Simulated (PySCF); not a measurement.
# HBr (hydrogen bromide): B3LYP/6-31G(d) (spherical functions)

What is the vertical ionisation energy of HBr (hydrogen bromide) at B3LYP/6-31G* (spherical functions)? The job is set up through a Python script.

The calculation is run with PySCF 2.14.0.

8 further runs of the same task are left out: 8 set aside as unsound or not needed.

**Experimental background.**

From NIST CCCBDB, for the gas: dipole moment 0.83 D.

How close the calculation comes is told below.

## Step 1: The system as given

The species is HBr (2 atoms), meant as a singlet with charge 0. As SMILES, `Br`. The coordinates come from a PBE0-D4/def2-TZVP relaxation.

Bond lengths: Br1–H2 1.420 Å.

## Step 2: The energy at B3LYP/6-31G(d) (spherical functions)

File job.py:

```python
from pyscf import gto, dft

mol = gto.M(
    atom=[
    ('Br', (-0.603220, 0.217960, -0.305050)),
    ('H', (0.603220, -0.217960, 0.305050)),
],
    verbose=3,
    charge=0,
    basis='6-31g*',
    max_memory=1860,
    spin=0,
)

mf = dft.RKS(mol, xc='b3lyp')
mf.conv_tol = 1e-10
mf.grids.level = 5
mf.kernel()
if not mf.converged:
    mf = mf.newton().run(mf.mo_coeff, mf.mo_occ)

etot = mf.e_tot
print(f'total energy: {etot:.8f} hartree')
```

Command:

```bash
OMP_NUM_THREADS=1 python job.py
```

Output:

```text
converged SCF energy = -2574.4731418734
total energy: -2574.47314187 hartree
```

Wall time 1.8 s (1 thread of Arm Neoverse V2, shared host); peak memory 0.21 GiB.

## Step 3: The doublet cation at the same level

File job.py:

```python
from pyscf import gto, dft

mol = gto.M(
    atom='''
Br    -1.139921     0.411885    -0.576461
H      1.139921    -0.411885     0.576461
''',
    charge=1,
    verbose=3,
    spin=1,
    basis='6-31g*',
    unit='bohr',
    max_memory=1860,
)

calc0 = dft.UKS(mol, xc='b3lyp')
calc0.grids.level = 5
calc0.conv_tol = 1e-10
calc0.kernel()
if not calc0.converged:
    calc0 = calc0.newton().run(calc0.mo_coeff, calc0.mo_occ)

e_final = calc0.e_tot
print('E(%s) = %.9f' % ('B3LYP', e_final))
```

Command:

```bash
OMP_NUM_THREADS=1 python job.py
```

Output:

```text
WARN: HOMO -0.334489943783139 >= LUMO -0.334489943783113

converged SCF energy = -2574.04011630271  <S^2> = 0.75200126  2S+1 = 2.0020003
E(B3LYP) = -2574.040116303
```

Run time: 3 s. Hardware: 1 thread of Arm Neoverse V2, shared host; peak memory 0.22 GiB.

## Step 4: Outcome

Level: B3LYP/6-31G* (spherical functions).

```
                                          quantity           value
                         singlet HBr: total energy  -2574.47314 Eh
                        singlet HBr: dipole moment          1.10 D
                          singlet HBr: HOMO energy        -8.38 eV
                          singlet HBr: LUMO energy        -0.14 eV
                        singlet HBr: HOMO–LUMO gap         8.24 eV
                      doublet cation: total energy  -2574.04012 Eh
doublet cation: HOMO energy (highest over α and β)       -17.31 eV
 doublet cation: LUMO energy (lowest over α and β)       -15.20 eV
                              doublet cation: ⟨S²⟩           0.752
vertical ionisation energy (to the doublet cation)       11.783 eV
```

**Reading.** Removing an electron at fixed nuclei costs 11.78 eV (272 kcal/mol). The negative HOMO energy of the first species, 8.38 eV, lies 3.40 eV below that difference. At B3LYP/6-31G*: The measured dipole moment is 0.83 D (NIST CCCBDB); the computed value is 0.27 D (33 %) too high.
